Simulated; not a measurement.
# ZrO2: a point defect seen from the nuclei (As on an O site), part 3 of 3

Aim: the field gradients at and around a point defect: As on an O site in ZrO2, cell charge -1. The cell is a supercell built from a computed entry of the Materials Project. Planned: a single point, then a relaxation, then a check of chi_scale with grid with n_extra_bands.

DFT, PBE, plane-wave PAW, default files, scalar-relativistic, as far as a step names no other. The steps go on from the part before.

## (4) A check on settings: scf.initial_density.chi_scale = 0.0, kpoints.mp_grid.grid = [4, 4, 4], scf.n_extra_bands = 4

The input, input.yaml:

```yaml
crystal:
  lattice:
    - [0.0, 5.0901454116, 5.0901454116]
    - [5.0901454116, 0.0, 5.0901454116]
    - [5.0901454116, 5.0901454116, 0.0]
  atoms:
    - { symbol: Zr, position: [0.0, 0.0, 0.0] }
    - { symbol: Zr, position: [0.0, 0.0, 0.5] }
    - { symbol: Zr, position: [0.0, 0.5, 0.0] }
    - { symbol: Zr, position: [0.0, 0.5, 0.5] }
    - { symbol: Zr, position: [0.5, 0.0, 0.0] }
    - { symbol: Zr, position: [0.5, 0.0, 0.5] }
    - { symbol: Zr, position: [0.5, 0.5, 0.0] }
    - { symbol: Zr, position: [0.5, 0.5, 0.5] }
    - { symbol: As, position: [0.125, 0.125, 0.125] }
    - { symbol: O, position: [0.125, 0.125, 0.625] }
    - { symbol: O, position: [0.125, 0.625, 0.125] }
    - { symbol: O, position: [0.125, 0.625, 0.625] }
    - { symbol: O, position: [0.625, 0.125, 0.125] }
    - { symbol: O, position: [0.625, 0.125, 0.625] }
    - { symbol: O, position: [0.625, 0.625, 0.125] }
    - { symbol: O, position: [0.625, 0.625, 0.625] }
    - { symbol: O, position: [0.375, 0.375, 0.375] }
    - { symbol: O, position: [0.375, 0.375, 0.875] }
    - { symbol: O, position: [0.375, 0.875, 0.375] }
    - { symbol: O, position: [0.375, 0.875, 0.875] }
    - { symbol: O, position: [0.875, 0.375, 0.375] }
    - { symbol: O, position: [0.875, 0.375, 0.875] }
    - { symbol: O, position: [0.875, 0.875, 0.375] }
    - { symbol: O, position: [0.875, 0.875, 0.875] }
total_charge: -1
kpoints:
  mp_grid: { grid: [4, 4, 4] }
scf:
  occupations: { method: fermi_dirac, width: 0.01 }
  initial_density: { chi_scale: 0.0 }
  n_extra_bands: 4
hamiltonian:
  xc: pbe
  pseudopotentials: { kind: paw }
output:
  forces: true
  stress: true
  populations: true
  efg:
    quadrupole_moments_barn: { Zr: -0.176, As: 0.311, O: -0.02558 }
    contact_densities: true
```

Launch:

```
$ dft run input.yaml --threads 1 --pin off --max-ram 2560MiB --backend cpu --events-out ev --progress --plain --runs-dir out
```

Log:

```text
Warning: RAYON_NUM_THREADS=1 ignored (pool sized by the plan → 1); use --threads N
scf.n_extra_bands = 4 over 101 filled bands (N_el = 202.0): the run solves 105 bands
Zr: output.efg is read without spin–orbit coupling, which moves field gradients at and beside such atoms by some per cent and up to a factor of two; PAW files take it under magnetization.noncollinear and magnetization.spin_orbit
Engine: dft, x86_64-unknown-linux-gnu
Pseudopotentials: kind: paw
Pseudopotential: Zr, paw, valence charge 12, recommended cutoff 420 eV (normal), Zr.paw
Pseudopotential: As, paw, valence charge 15, recommended cutoff 420 eV (normal), As.paw
Pseudopotential: O, paw, valence charge 6, recommended cutoff 420 eV (normal), O.paw
Functional definition: PBE
  parameter kappa = 0.804
  parameter beta = 0.06672455060314922
  exchange = pbe_x(kappa = kappa, mu = beta*pi^2/3)
  correlation = pbe_c(beta = beta)
Crystal: 24 atoms, lattice volume = 263.767 Å³
Basis set: ecut = 420 eV, 5065 PW (Γ), exchange–correlation on 100×100×100 points (8 copies of the dense FFT grid, shifted against one another)
Bands: 105, of which v1, the nominal top of the filled ones, is band 101 counted from 1 (100 counted from 0)
Symmetry: 24 space group operations
Space group: F-43m (ITA 216), of the structure as read, at distance tolerance 6.4e-5 Å
k-points: 8 of 64 (time reversal used)
Non-local potential: Zr, projectors of the file, l = 0: 3, l = 1: 2, l = 2: 2, l = 3: 2
Non-local potential: As, projectors of the file, l = 0: 2, l = 1: 2, l = 2: 3, l = 3: 1
Non-local potential: O, projectors of the file, l = 0: 2, l = 1: 2, l = 2: 1
PAW form: soft (Blöchl's): semilocal exchange-correlation on the pseudo side does not see the compensation charge
PAW one-centre angular grid: Zr, 590 points (default); XC on 64 Gauss nodes
PAW one-centre angular grid: As, 590 points (default); XC on 64 Gauss nodes
PAW one-centre angular grid: O, 110 points (default); XC on 64 Gauss nodes
Initial density: superposition of atomic densities (chi_scale 0, normalization cell)
Initial wavefunctions: pseudopotential atomic-orbital guess
Functional: x = pbe(κ = 0.804, μ = 0.2195149727645171), c = pbe(β = 0.06672455060314922)
SCF iter   1: F=—  HF=-46882.088479 eV  |F-HF|=—  |Δ(HF+E_count)|=         —  Δρ=1.89e-1  dr2=1.03e2  ethr=3.10e-3  ⟨swp⟩=5.2  Hψ=3327  notcnv=0
preconditioner: auto → Resta (q_TF=auto, 2.610 Å⁻¹)  ε∞=4.3  [insulator: Δε(μ)=4.150 eV  Ē_g=16.762 eV  σ=0.010 eV  W_gap=1.00  n_scr=64 (ndim 8)  ℏωp=30.3 eV  f_vac=0.000  D(μ)=0.00/eV (n_scr^D=0)  ε∞_Penn≈4.3]
SCF iter   2: F=—  HF=-46853.451737 eV  |F-HF|=—  |Δ(HF+E_count)|=    2.86e1  Δρ=6.23e-2  dr2=4.71e0  ethr=3.10e-3  ⟨swp⟩=4.0  Hψ=2334  notcnv=0
SCF iter   3: F=—  HF=-46852.628639 eV  |F-HF|=—  |Δ(HF+E_count)|=   8.23e-1  Δρ=3.07e-2  dr2=1.61e0  ethr=2.33e-3  ⟨swp⟩=2.8  Hψ=1146  notcnv=0
SCF iter   4: F=—  HF=-46852.517540 eV  |F-HF|=—  |Δ(HF+E_count)|=   1.11e-1  Δρ=1.40e-2  dr2=3.77e-1  ethr=7.96e-4  ⟨swp⟩=4.9  Hψ=1274  notcnv=0
SCF iter   5: F=—  HF=-46852.496449 eV  |F-HF|=—  |Δ(HF+E_count)|=   2.11e-2  Δρ=4.45e-3  dr2=4.67e-2  ethr=1.87e-4  ⟨swp⟩=4.8  Hψ=1511  notcnv=0  defer=1
SCF iter   6: F=—  HF=-46852.498843 eV  |F-HF|=—  |Δ(HF+E_count)|=   2.39e-3  Δρ=9.75e-4  dr2=3.68e-3  ethr=2.31e-5  ⟨swp⟩=4.6  Hψ=1388  notcnv=0
SCF iter   7: F=—  HF=-46852.501602 eV  |F-HF|=—  |Δ(HF+E_count)|=   2.76e-3  Δρ=4.67e-4  dr2=6.44e-4  ethr=1.82e-6  ⟨swp⟩=2.2  Hψ=1618  notcnv=0
SCF iter   8: F=—  HF=-46852.501499 eV  |F-HF|=—  |Δ(HF+E_count)|=   1.03e-4  Δρ=1.56e-4  dr2=4.06e-5  ethr=3.19e-7  ⟨swp⟩=2.0  Hψ=1597  notcnv=0
SCF iter   9: F=—  HF=-46852.502051 eV  |F-HF|=—  |Δ(HF+E_count)|=   5.53e-4  Δρ=8.55e-5  dr2=1.65e-5  ethr=2.01e-8  ⟨swp⟩=2.0  Hψ=1648  notcnv=0
SCF iter  10: F=—  HF=-46852.502053 eV  |F-HF|=—  |Δ(HF+E_count)|=   2.20e-6  Δρ=2.85e-5  dr2=1.55e-6  ethr=8.18e-9  ⟨swp⟩=2.0  Hψ=1584  notcnv=0
SCF iter  11: F=—  HF=-46852.502055 eV  |F-HF|=—  |Δ(HF+E_count)|=   1.37e-6  Δρ=7.40e-6  dr2=1.07e-7  ethr=7.66e-10  ⟨swp⟩=2.0  Hψ=1584  notcnv=0
SCF iter  12: F=-46852.502055 eV  HF=-46852.502055 eV  |F-HF|=1.01e-8  |Δ(HF+E_count)|=   3.09e-7  Δρ=4.18e-6  dr2=3.94e-8  ethr=4.95e-11  ⟨swp⟩=7.4  Hψ=3655  notcnv=0
SCF 1 converged in 12 iterations: F = -46852.502055 eV  dr2 = 3.94e-8
SCF converged after 12 iterations
Free energy (F): -46852.502055 eV
Harris-Foulkes:  -46852.502055 eV  (|F-HF|=1.01e-8)
Internal energy: -46852.502055 eV  (E = F + TS)
E sigma→0 (E₀):  -46852.502055 eV
Fermi energy:    15.115606 eV
--- Per-component energies (eV) ---
  E_band       = -515.163947
  E_kinetic    = 5496.300935
  E_local      = -10481.051328  (includes V_loc(G=0)·N_el)
  E_nonlocal   = 658.661364
  E_hartree    = 3911.382976
  E_xc         = -2526.545799
  E_vxc        = -3081.487166  (∫ρ·V_xc dr)
  E_paw        = -27829.196967  (= ΣΔE_a)
  E_vpaw       = -930.397762  (= ΣTr[D̂ρ^β])
  E_aug_tail   = 0.037792  (compensation charges beyond the density's cutoff)
  E_ewald      = -16082.091027
  E_smearing   = -0.000000  (= −TS)
  E_closure    = 0.000000  (closes the sum)
  E_deformation_potential = -22.556371  (in the stress; not in F)
  Σ components = -46852.502055   (vs F -46852.502055, Δ=0.00e0)
--- Forces (eV/Å), atoms counted from 1 ---
  atom   1  Zr    -3.70511317    -3.70511317    -3.70511317
  atom   2  Zr     3.70511317     3.70511317    -3.70511317
  atom   3  Zr     3.70511317    -3.70511317     3.70511317
  atom   4  Zr     0.00463167    -0.00463167    -0.00463167
  atom   5  Zr    -3.70511317     3.70511317     3.70511317
  atom   6  Zr    -0.00463167     0.00463167    -0.00463167
  atom   7  Zr    -0.00463167    -0.00463167     0.00463167
  atom   8  Zr     0.00463167     0.00463167     0.00463167
  atom   9  As    -0.00000000     0.00000000     0.00000000
  atom  10  O     -0.00000000     0.00000000     0.36685638
  atom  11  O     -0.00000000     0.36685638     0.00000000
  atom  12  O     -0.36685638     0.00000000    -0.00000000
  atom  13  O      0.36685638     0.00000000     0.00000000
  atom  14  O     -0.00000000    -0.36685638    -0.00000000
  atom  15  O     -0.00000000     0.00000000    -0.36685638
  atom  16  O     -0.00000000     0.00000000     0.00000000
  atom  17  O      0.00000000    -0.00000000     0.00000000
  atom  18  O      0.00000000    -0.00000000     1.74003874
  atom  19  O      0.00000000     1.74003874     0.00000000
  atom  20  O     -1.74003874    -0.00000000    -0.00000000
  atom  21  O      1.74003874    -0.00000000    -0.00000000
  atom  22  O      0.00000000    -1.74003874     0.00000000
  atom  23  O      0.00000000    -0.00000000    -1.74003874
  atom  24  O     -0.00000000    -0.00000000     0.00000000
  max |Σ_I F_I| component: 3.54e-15 eV/Å
--- Stress (GPa, compression-positive) ---
       20.574610       0.000000      -0.000000
       -0.000000      20.574610       0.000000
       -0.000000       0.000000      20.574610
  P = ⅓ Tr σ = 20.5746 GPa (205.746 kbar)
--- PAW observables at the nuclei: V_zz in 10²¹ V/m², potentials from the cell's mean, atoms counted from 1 ---
  atom   1  Zr V_zz =    -4.899619   η = 0.0000   by run symmetry: allowed   C_q = +20.8511 MHz
            electrostatic potential = -5928.236341 V   contact ρ = 490525.190931 e/Å³
  atom   2  Zr V_zz =    -4.899619   η = 0.0000   by run symmetry: allowed   C_q = +20.8511 MHz
            electrostatic potential = -5928.236341 V   contact ρ = 490525.190931 e/Å³
  atom   3  Zr V_zz =    -4.899619   η = 0.0000   by run symmetry: allowed   C_q = +20.8511 MHz
            electrostatic potential = -5928.236341 V   contact ρ = 490525.190931 e/Å³
  atom   4  Zr V_zz =    +0.573445   η = 0.0000   by run symmetry: allowed   C_q = -2.4404 MHz
            electrostatic potential = -5927.205805 V   contact ρ = 490526.676043 e/Å³
  atom   5  Zr V_zz =    -4.899619   η = 0.0000   by run symmetry: allowed   C_q = +20.8511 MHz
            electrostatic potential = -5928.236341 V   contact ρ = 490525.190931 e/Å³
  atom   6  Zr V_zz =    +0.573445   η = 0.0000   by run symmetry: allowed   C_q = -2.4404 MHz
            electrostatic potential = -5927.205805 V   contact ρ = 490526.676043 e/Å³
  atom   7  Zr V_zz =    +0.573445   η = 0.0000   by run symmetry: allowed   C_q = -2.4404 MHz
            electrostatic potential = -5927.205805 V   contact ρ = 490526.676043 e/Å³
  atom   8  Zr V_zz =    +0.573445   η = 0.0000   by run symmetry: allowed   C_q = -2.4404 MHz
            electrostatic potential = -5927.205805 V   contact ρ = 490526.676043 e/Å³
  atom   9  As V_zz =    +0.000000   η = 0.0000   by run symmetry: forbidden   C_q = +0.0000 MHz
            electrostatic potential = -4522.660957 V   contact ρ = 235507.020818 e/Å³
  atom  10  O  V_zz =    +0.222633   η = 0.0631   by run symmetry: allowed   C_q = -0.1377 MHz
            electrostatic potential = -629.964449 V   contact ρ = 2156.622955 e/Å³
  atom  11  O  V_zz =    +0.222633   η = 0.0631   by run symmetry: allowed   C_q = -0.1377 MHz
            electrostatic potential = -629.964449 V   contact ρ = 2156.622955 e/Å³
  atom  12  O  V_zz =    +0.222633   η = 0.0631   by run symmetry: allowed   C_q = -0.1377 MHz
            electrostatic potential = -629.964449 V   contact ρ = 2156.622955 e/Å³
  atom  13  O  V_zz =    +0.222633   η = 0.0631   by run symmetry: allowed   C_q = -0.1377 MHz
            electrostatic potential = -629.964449 V   contact ρ = 2156.622955 e/Å³
  atom  14  O  V_zz =    +0.222633   η = 0.0631   by run symmetry: allowed   C_q = -0.1377 MHz
            electrostatic potential = -629.964449 V   contact ρ = 2156.622955 e/Å³
  atom  15  O  V_zz =    +0.222633   η = 0.0631   by run symmetry: allowed   C_q = -0.1377 MHz
            electrostatic potential = -629.964449 V   contact ρ = 2156.622955 e/Å³
  atom  16  O  V_zz =    +0.000000   η = 0.0000   by run symmetry: forbidden   C_q = -0.0000 MHz
            electrostatic potential = -629.774552 V   contact ρ = 2156.664758 e/Å³
  atom  17  O  V_zz =    +0.000000   η = 0.0000   by run symmetry: forbidden   C_q = -0.0000 MHz
            electrostatic potential = -629.783179 V   contact ρ = 2156.617318 e/Å³
  atom  18  O  V_zz =    +0.270768   η = 0.2645   by run symmetry: allowed   C_q = -0.1675 MHz
            electrostatic potential = -629.979656 V   contact ρ = 2156.872826 e/Å³
  atom  19  O  V_zz =    +0.270768   η = 0.2645   by run symmetry: allowed   C_q = -0.1675 MHz
            electrostatic potential = -629.979656 V   contact ρ = 2156.872826 e/Å³
  atom  20  O  V_zz =    +0.270768   η = 0.2645   by run symmetry: allowed   C_q = -0.1675 MHz
            electrostatic potential = -629.979656 V   contact ρ = 2156.872826 e/Å³
  atom  21  O  V_zz =    +0.270768   η = 0.2645   by run symmetry: allowed   C_q = -0.1675 MHz
            electrostatic potential = -629.979656 V   contact ρ = 2156.872826 e/Å³
  atom  22  O  V_zz =    +0.270768   η = 0.2645   by run symmetry: allowed   C_q = -0.1675 MHz
            electrostatic potential = -629.979656 V   contact ρ = 2156.872826 e/Å³
  atom  23  O  V_zz =    +0.270768   η = 0.2645   by run symmetry: allowed   C_q = -0.1675 MHz
            electrostatic potential = -629.979656 V   contact ρ = 2156.872826 e/Å³
  atom  24  O  V_zz =    -0.000000   η = 0.0000   by run symmetry: forbidden   C_q = +0.0000 MHz
            electrostatic potential = -630.418634 V   contact ρ = 2157.464995 e/Å³
--- Band table (eV; the first three rows and the last of 8) ---
  k-point 0: bands = ["-35.2840", "-35.2517", "-35.2517", "-35.2517", "-34.6538", "-34.6196", "-34.6196", "-34.6196", "-20.0855", "-20.0855", "-20.0855", "-20.0122", "-20.0122", "-13.8616", "-13.6966", "-13.6966", "-13.6639", "-13.6639", "-13.6639", "-13.5598", "-13.2546", "-13.2546", "-13.2546", "-13.2114", "-13.2114", "-13.2114", "-12.9611", "-12.9611", "-12.9611", "-12.7982", "-12.7982", "-12.6766", "-12.6766", "-12.6766", "-12.6513", "-12.6513", "-12.6513", "-5.3451", "-4.4257", "-4.4257", "-4.4257", "-4.3546", "-4.0366", "-4.0366", "-3.4394", "-3.3424", "-3.2187", "-3.2187", "-3.1436", "-3.1436", "-3.1436", "-2.8773", "3.8407", "6.8136", "6.8136", "6.8136", "7.5902", "7.5902", "7.5902", "8.4920", "8.4920", "8.6318", "8.6318", "8.6318", "8.7026", "8.7026", "8.7026", "9.6936", "9.6936", "9.6936", "9.6982", "9.6982", "9.6982", "10.3248", "10.3248", "10.3248", "10.3557", "10.4737", "10.4737", "10.4737", "10.7981", "11.1131", "11.1131", "11.2007", "11.2007", "11.2007", "11.2756", "11.2756", "11.2756", "11.3400", "11.3400", "11.3400", "11.8637", "11.8637", "11.8637", "12.5547", "12.5547", "12.5547", "14.1335", "14.1335", "14.1335", "16.0937", "16.0937", "16.6509", "16.6509"]
[... 3 lines left out ...]
--- Löwdin populations: 24 sites ---
  site symbol       q [e]
     0     Zr     10.8432
     1     Zr     10.8432
     2     Zr     10.8432
     3     Zr     10.5715
     4     Zr     10.8432
     5     Zr     10.5715
     6     Zr     10.5715
     7     Zr     10.5715
     8     As     14.9905
     9      O      6.7009
    10      O      6.7009
    11      O      6.7009
    12      O      6.7009
    13      O      6.7009
    14      O      6.7009
    15      O      6.6976
    16      O      6.7015
    17      O      6.6993
    18      O      6.6993
    19      O      6.6993
    20      O      6.6993
    21      O      6.6993
    22      O      6.6993
    23      O      6.6966
  spilling = 0.004225 (of n_electrons = 202.000000)
```

Wall time 19 s (1 thread of an x86-64 CPU, shared host); peak memory 0.72 GiB.

At the end: gap on the mesh 1.96 eV, largest force 6.417 eV/Å, pressure 20.6 GPa.

What changed since step 2 (V_zz in 10²¹ V/m²):

```csv
site,atoms,"V_zz, PBE","V_zz, new settings","η, PBE","η, new settings"
As,9,0.00,0.00,–,–
Zr1,"1, 2, 3, …",-4.91,-4.90,0.00,0.00
O18,"18, 19, 20, …",0.27,0.27,0.27,0.26
O10,"10, 11, 12, …",0.22,0.22,0.06,0.06
Zr4,"4, 6, 7, …",0.57,0.57,0.00,0.00
O17,17,0.00,0.00,–,–
O24,24,0.00,0.00,–,–
O16,16,0.00,0.00,–,–
```

The sizes of the gradients above 0.15 moved by 0.3 % in the median, 0.8 % at the site that moves most (small gradients counted from 0.15; O18, 0.269 to 0.271). The free energy moved by +0.1 meV/atom.

## (5) Simulated spectra, from step 3

¹⁷O (I = 5/2, Q = -25.58 mb) at 7.05 T, Larmor frequency 40.7 MHz. Second-order quadrupolar shifts of the central transition; chemical shifts are not computed, so all sites share one zero.

| site | count | C_Q (MHz) | η | ν_Q (MHz) | δ_QIS (ppm) |
| --- | --- | --- | --- | --- | --- |
| O18 | 6 | -0.688 | 0.78 | 0.103 | -2.1 |
| O10 | 6 | -0.341 | 0.29 | 0.051 | -0.4 |
| O17 | 1 | 0 | – | 0 | 0.0 |
| O24 | 1 | 0 | – | 0 | 0.0 |
| O16 | 1 | 0 | – | 0 | 0.0 |

¹⁷O central transition, under fast magic-angle spinning:

kHz, intensity and a bar:
```
     -0.2          0 
     -0.2          1 
     -0.2          3 #
     -0.2          4 #
     -0.2          6 ##
     -0.2          7 ##
     -0.1          7 ##
     -0.1          8 ##
     -0.1          9 ###
     -0.1         10 ###
     -0.1         14 ####
     -0.1         31 #########
     -0.1         26 ########
     -0.1         28 ########
     -0.1         24 #######
     -0.1         18 #####
     -0.1         15 #####
      0.0         16 #####
      0.0         26 ########
      0.0         78 ########################
      0.0         94 ############################
      0.0        100 ##############################
      0.0         18 #####
      0.0          0
```

## (6) Summary of results

What follows sums up all 3 parts.

| quantity | value |
| --- | --- |
| state (step 3) | gap on the mesh 1.86 eV, largest force 0.028 eV/Å, pressure 21.0 GPa |
| V_zz by site, step 3 (10²¹ V/m²) | As 0.00, Zr1 -8.20, O18 1.11, O10 0.55, Zr4 0.12, O17 0.00, O24 0.00, O16 0.00 |
| largest C_Q in size, step 3 | 34.9 MHz, ⁹¹Zr at Zr1 |
| step 3 (ions relaxed) against step 2 | over a factor of two in the median, over a factor of two at the site that moves most (small gradients counted from 0.15; O18, 0.27 to 1.11) |
| step 4 (scf.initial_density.chi_scale = 0.0, kpoints.mp_grid.grid = [4, 4, 4], scf.n_extra_bands = 4) against step 2, before relaxation | 0.3 % in the median, 0.8 % at the site that moves most (small gradients counted from 0.15; O18, 0.269 to 0.271) |

In words: The largest gradient sits at Zr1 (7 O at 2.06–2.33 Å, 1 As at 2.35 Å). The runs allow no spin. The relaxation kept the symmetry F-43m, so a distorted place of lower energy may have been missed. Relaxing moved atoms by up to 0.15 Å and single gradients by over a factor of two at the worst site (over a factor of two in the median) (gradients over 0.15 counted), so small moves matter. At 7.05 T the second-order broadening of ¹⁷O is under 0.62 kHz, so other effects set the line width. The defect repeats with the cell of 24 atoms, so it feels its images: sites between two images don't show the values beside a lone defect, and zeros or small values of η there can come from the images' arrangement. The relaxation keeps the site symmetry -43m of the start, so the impurity can't leave its site; a start off the site could end lower. This high-symmetry form of ZrO2 is unstable when cold, to shifts of the oxygen columns, towards the tetragonal form. The symmetry of the cell holds that distortion back, wholly or in part, and it would change the gradients strongly. A uniform background compensates the cell's charge. The cell keeps the host's lattice, where the PBE pressure is 21 GPa (in a charged cell this depends on the convention for the mean potential). The program warns that gradients near heavy atoms lack spin–orbit coupling.

These are semilocal Kohn-Sham gaps, which aren't the measured quantity. Such gaps usually fall short of the measured ones.
